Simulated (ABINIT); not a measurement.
# MgSi (P4/mmm) in ABINIT: a series of runs, part 2 of 2

ABINIT 10.8.3 (patched build).

## (4) Single point, PBE

File run.abi:

```
# Pseudopotentials
pp_dirpath "./"
pseudos "Si.upf, Mg.upf"

# Structure
acell 3*1.0 Angstrom
rprim
     2.9083940000     0.0000000000     0.0000000000
     0.0000000000     2.9083940000     0.0000000000
     0.0000000000     0.0000000000     4.1034270000
ntypat 2
znucl 14 12
natom 2
typat 1 2
xcart
     1.4541970000     1.4541970000     2.0517135000
     0.0000000000     0.0000000000     0.0000000000 Angstrom

# Plane-wave basis
ecut 42.0

# k points
kptopt 1
ngkpt 9 9 7
nshiftk 1
shiftk 0.0 0.0 0.0

# Exchange and correlation
ixc 11

# Bands and occupations
nband 11
occopt 3
tsmear 0.00183747

# SCF cycle
nstep 100
tolvrs 1.0e-10

# Output
iomode 3
prtwf 0
prteig 0
prtebands 0
enunit 1
prtden 1
prtvha 1
prtvclmb 1
prtpot 1
prtelf 1
```

Potentials or basis: unnamed-code NC PBE.

Run with:

```console
$ abinit run.abi > log 2>&1
```

run.abo:

```text
[... set-up lines left out ...]
 ETOT  1  -63.590413108727    -6.359E+01 1.422E-01 6.823E+01
 ETOT  2  -63.618589448555    -2.818E-02 4.554E-03 8.502E-01
 ETOT  3  -63.618633153982    -4.371E-05 2.510E-03 2.801E-02
 ETOT  4  -63.618634844433    -1.690E-06 5.350E-04 1.051E-03
 ETOT  5  -63.618634978485    -1.341E-07 4.981E-04 4.547E-05
 ETOT  6  -63.618634988883    -1.040E-08 1.692E-04 2.744E-07
 ETOT  7  -63.618634988903    -1.963E-11 1.573E-04 6.812E-09
 ETOT  8  -63.618634988906    -3.126E-12 6.374E-05 9.866E-11

 At SCF step    8       vres2   =  9.87E-11 < tolvrs=  1.00E-10 =>converged.

 Compute ELF
--------------------------------------------------------------------------------

 Compute kinetic energy density

 Compute gradient of the electron density
[... 91 lines left out ...]
'-kT*entropy'       : -2.65306599345692E-04
total_energy        : -6.36186349889057E+01
total_energy_eV     : -1.73115124912519E+03
band_energy         : -1.24714552123290E+01
...

 Cartesian components of stress tensor (hartree/bohr^3)
  sigma(1 1)= -7.43020742E-05  sigma(3 2)=  0.00000000E+00
  sigma(2 2)= -7.43020742E-05  sigma(3 1)=  0.00000000E+00
  sigma(3 3)=  1.44984294E-04  sigma(2 1)=  0.00000000E+00

-Cartesian components of stress tensor (GPa)         [Pressure=  3.5500E-02 GPa]
- sigma(1 1)= -2.18604250E+00  sigma(3 2)=  0.00000000E+00
- sigma(2 2)= -2.18604250E+00  sigma(3 1)=  0.00000000E+00
- sigma(3 3)=  4.26558519E+00  sigma(2 1)=  0.00000000E+00

== END DATASET(S) ==============================================================
================================================================================

 -outvars: echo values of variables after computation  --------
            acell      1.8897261259E+00  1.8897261259E+00  1.8897261259E+00 Bohr
           etotal     -6.3618634989E+01
            fcart     -0.0000000000E+00 -0.0000000000E+00 -0.0000000000E+00
                      -0.0000000000E+00 -0.0000000000E+00 -0.0000000000E+00
            rprim      2.9083940000E+00  0.0000000000E+00  0.0000000000E+00
                       0.0000000000E+00  2.9083940000E+00  0.0000000000E+00
                       0.0000000000E+00  0.0000000000E+00  4.1034270000E+00
           strten     -7.4302074218E-05 -7.4302074218E-05  1.4498429374E-04
                       0.0000000000E+00  0.0000000000E+00  0.0000000000E+00
           xangst      1.4541970000E+00  1.4541970000E+00  2.0517135000E+00
                       0.0000000000E+00  0.0000000000E+00  0.0000000000E+00
             xred      5.0000000000E-01  5.0000000000E-01  5.0000000000E-01
                       0.0000000000E+00  0.0000000000E+00  0.0000000000E+00
 Calculation completed.
```

Results:

```yaml
Free_energy: -1731.1512 eV
Pressure: 0.0 GPa
Band_gap_on_the_k_mesh: none (metal or under the smearing width)
Valence_electrons_inside_the_program's_atomic_spheres: Si 1.64; Mg 8.32
```

Levels at points of the mesh, in eV from the Fermi level:
```csv
k point,band 4,band 5,band 6,band 7,band 8,band 9,band 10,band 11
"(0.00, 0.00, 0.00)",-42.86,-11.13,-2.71,-0.86,4.48,4.48,5.56,8.47
```

## (5) Single point, PBE

Edit run.abi of step 4 so:

```diff
@@ -2,3 +2,3 @@
 pp_dirpath "./"
-pseudos "Si.upf, Mg.upf"
+pseudos "14_Si_4_1.9_1.9_pbe_n_v1.0.psp8, 12_Mg_10_1.9_2.0_pbe_v1.0.psp8"
 
@@ -19,3 +19,3 @@
 # Plane-wave basis
-ecut 42.0
+ecut 30.0
```

Potentials or basis: SPMS NC PBE v1.0.

Run with:

```console
$ abinit run.abi > log 2>&1
```

run.abo:

```text
.Version 10.8.3 of ABINIT
 Symmetries : space group P4/m m m (#123); Bravais tP (primitive tetrag.)
================================================================================
 Values of the parameters that define the memory need of the present run
     intxc =       0    ionmov =       0      iscf =       7    lmnmax =       6
     lnmax =       6     mgfft =      40  mpssoang =       3    mqgrid =    3001
     natom =       2  nloc_mem =       1    nspden =       1   nspinor =       1
    nsppol =       1      nsym =      16    n1xccc =    2501    ntypat =       2
    occopt =       3   xclevel =       2
       mpw =        1866          nfft =       36000          nkpt =          60
================================================================================
================================================================================

--------------------------------------------------------------------------------
------------- Echo of variables that govern the present computation ------------
--------------------------------------------------------------------------------
 -outvars: echo values of preprocessed input variables --------
            acell      1.8897261259E+00  1.8897261259E+00  1.8897261259E+00 Bohr
              amu      2.80855000E+01  2.43050000E+01
             ecut      3.00000000E+01 Hartree
           enunit           1
                       outvar_i_n : Printing only first  50 k-points.
              ixc          11
                       outvar_i_n : Printing only first  50 k-points.
         kptrlatt        9    0    0      0    9    0      0    0    7
          kptrlen      4.94646131E+01
            natom           2
            nband          11
            ngfft          30      30      40
             nkpt          60
            nstep         100
             nsym          16
           ntypat           2
                       prtocc : prtvol=0, do not print more k-points.
           occopt           3
        prtebands           0
           prteig           0
           prtelf           1
           prtpot           1
         prtvclmb           1
           prtvha           1
            prtwf           0
            rprim      2.9083940000E+00  0.0000000000E+00  0.0000000000E+00
                       0.0000000000E+00  2.9083940000E+00  0.0000000000E+00
                       0.0000000000E+00  0.0000000000E+00  4.1034270000E+00
          spgroup         123
           tolvrs      1.00000000E-10
           tsmear      1.83747000E-03 Hartree
            typat      1  2
                       outvars : Printing only first  50 k-points.
[... 137 lines left out ...]
 cartesian coordinates (angstrom) at end:
    1      1.45419700000000     1.45419700000000     2.05171350000000
    2      0.00000000000000     0.00000000000000     0.00000000000000

 cartesian forces (hartree/bohr) at end:
    1     -0.00000000000000    -0.00000000000000    -0.00000000000000
    2     -0.00000000000000    -0.00000000000000    -0.00000000000000
 frms,max,avg= 0.0000000E+00 0.0000000E+00   0.000E+00  0.000E+00  0.000E+00 h/b

 cartesian forces (eV/Angstrom) at end:
    1     -0.00000000000000    -0.00000000000000    -0.00000000000000
    2     -0.00000000000000    -0.00000000000000    -0.00000000000000
 frms,max,avg= 0.0000000E+00 0.0000000E+00   0.000E+00  0.000E+00  0.000E+00 e/A
 length scales=  1.889726125908  1.889726125908  1.889726125908 bohr
              =  1.000000000000  1.000000000000  1.000000000000 angstroms
 Fermi (or HOMO) energy (eV) =   6.50001   Average Vxc (eV)= -10.08079
 Eigenvalues (   eV  ) for nkpt=  60  k points:
 kpt#   1, nband= 11, wtk=  0.00176, kpt=  0.0000  0.0000  0.0000 (reduced coord)
 -69.63097  -36.39018  -36.39018  -36.38077   -4.63115    3.79019    5.64098   10.97752
  10.97752   12.06015   14.97160
 prteigrs : prtvol=0 or 1, do not print more k-points.

--- !EnergyTerms
iteration_state     : {dtset: 1, }
comment             : Components of total free energy in Hartree
kinetic             :  2.89987761250258E+01
hartree             :  1.92627577008228E+01
xc                  : -8.82638453580559E+00
Ewald energy        : -3.15444732161606E+01
psp_core            :  9.98151022706759E-01
local_psp           : -6.42691120931650E+01
non_local_psp       : -4.85392274247148E+00
internal            : -6.02342077390473E+01
'-kT*entropy'       : -2.65647553607380E-04
total_energy        : -6.02344733866009E+01
total_energy_eV     : -1.63906352064606E+03
band_energy         : -1.26970038273345E+01
...

 Cartesian components of stress tensor (hartree/bohr^3)
  sigma(1 1)= -7.47159017E-05  sigma(3 2)=  0.00000000E+00
  sigma(2 2)= -7.47159017E-05  sigma(3 1)=  0.00000000E+00
  sigma(3 3)=  1.45037859E-04  sigma(2 1)=  0.00000000E+00

-Cartesian components of stress tensor (GPa)         [Pressure=  4.3091E-02 GPa]
- sigma(1 1)= -2.19821772E+00  sigma(3 2)=  0.00000000E+00
- sigma(2 2)= -2.19821772E+00  sigma(3 1)=  0.00000000E+00
- sigma(3 3)=  4.26716113E+00  sigma(2 1)=  0.00000000E+00

== END DATASET(S) ==============================================================
================================================================================

 -outvars: echo values of variables after computation  --------
            acell      1.8897261259E+00  1.8897261259E+00  1.8897261259E+00 Bohr
           etotal     -6.0234473387E+01
            fcart     -0.0000000000E+00 -0.0000000000E+00 -0.0000000000E+00
                      -0.0000000000E+00 -0.0000000000E+00 -0.0000000000E+00
            rprim      2.9083940000E+00  0.0000000000E+00  0.0000000000E+00
                       0.0000000000E+00  2.9083940000E+00  0.0000000000E+00
                       0.0000000000E+00  0.0000000000E+00  4.1034270000E+00
           strten     -7.4715901665E-05 -7.4715901665E-05  1.4503785888E-04
                       0.0000000000E+00  0.0000000000E+00  0.0000000000E+00
           xangst      1.4541970000E+00  1.4541970000E+00  2.0517135000E+00
                       0.0000000000E+00  0.0000000000E+00  0.0000000000E+00
             xred      5.0000000000E-01  5.0000000000E-01  5.0000000000E-01
                       0.0000000000E+00  0.0000000000E+00  0.0000000000E+00
 Calculation completed.
```

Results:

- Free energy: -1639.0635 eV
- Pressure: 0.0 GPa
- Band gap on the k mesh: none (metal or under the smearing width)
- Valence electrons inside the program's atomic spheres: Si 1.65; Mg 8.32

Levels at points of the mesh, in eV from the Fermi level:
```tsv
k point	band 5	band 6	band 7	band 8	band 9	band 10
(0.00, 0.00, 0.00)	-11.13	-2.71	-0.86	4.48	4.48	5.56
```

## (6) Single point, PBE

Edit run.abi of step 5 so:

```diff
@@ -2,3 +2,3 @@
 pp_dirpath "./"
-pseudos "14_Si_4_1.9_1.9_pbe_n_v1.0.psp8, 12_Mg_10_1.9_2.0_pbe_v1.0.psp8"
+pseudos "Si.GGA_PBE-JTH.xml, Mg.GGA_PBE-JTH.xml"
 
@@ -19,3 +19,5 @@
 # Plane-wave basis
-ecut 30.0
+ecut 19.0
+pawecutdg 38.0
+pawxcdev 0
 
@@ -37,3 +39,3 @@
 nstep 100
-tolvrs 1.0e-10
+tolvrs 1.0e-9
 
@@ -49,2 +51 @@
 prtpot 1
-prtelf 1
```

Potentials or basis: JTH PAW PBE v2.0.

Run with:

```console
$ abinit run.abi > log 2>&1
```

The run converged. Its results:

```
Free energy                                           : -1838.2034 eV
Pressure                                              : -0.1 GPa
Band gap on the k mesh                                : none (metal or under the smearing width)
Valence electrons inside the program's atomic spheres : Si 1.44; Mg 8.24
```

Stress tensor (GPa, compression positive):
```
 2.03  0.00  0.00
 0.00  2.03  0.00
 0.00  0.00 -4.45
```

Levels at points of the mesh, in eV from the Fermi level:
| k point | band 5 | band 6 | band 7 | band 8 | band 9 | band 10 |
| --- | --- | --- | --- | --- | --- | --- |
| (0.00, 0.00, 0.00) | -11.13 | -2.71 | -0.85 | 4.47 | 4.47 | 5.62 |

## (7) The runs side by side

```tsv
potentials or basis	cutoff (eV)	fine-grid cutoff	gap on the mesh (eV)	pressure (GPa)
PseudoDojo NC SR PBE v0.5 stringent	1143	-	none	0.1
SG15 NC PBE v1.2	1143	-	none	0.1
unnamed-code NC PBE	1143	-	none	0.0
SPMS NC PBE v1.0	816	-	none	0.0
JTH PAW PBE v2.0	517	1034.03 eV	none	-0.1
```

Alike in all rows: task single point; level PBE; no spin polarisation; cell as given; k mesh 9 × 9 × 7; smearing fermi-dirac 0.05 eV.

Absolute energies hang on the potentials; compare differences alone.
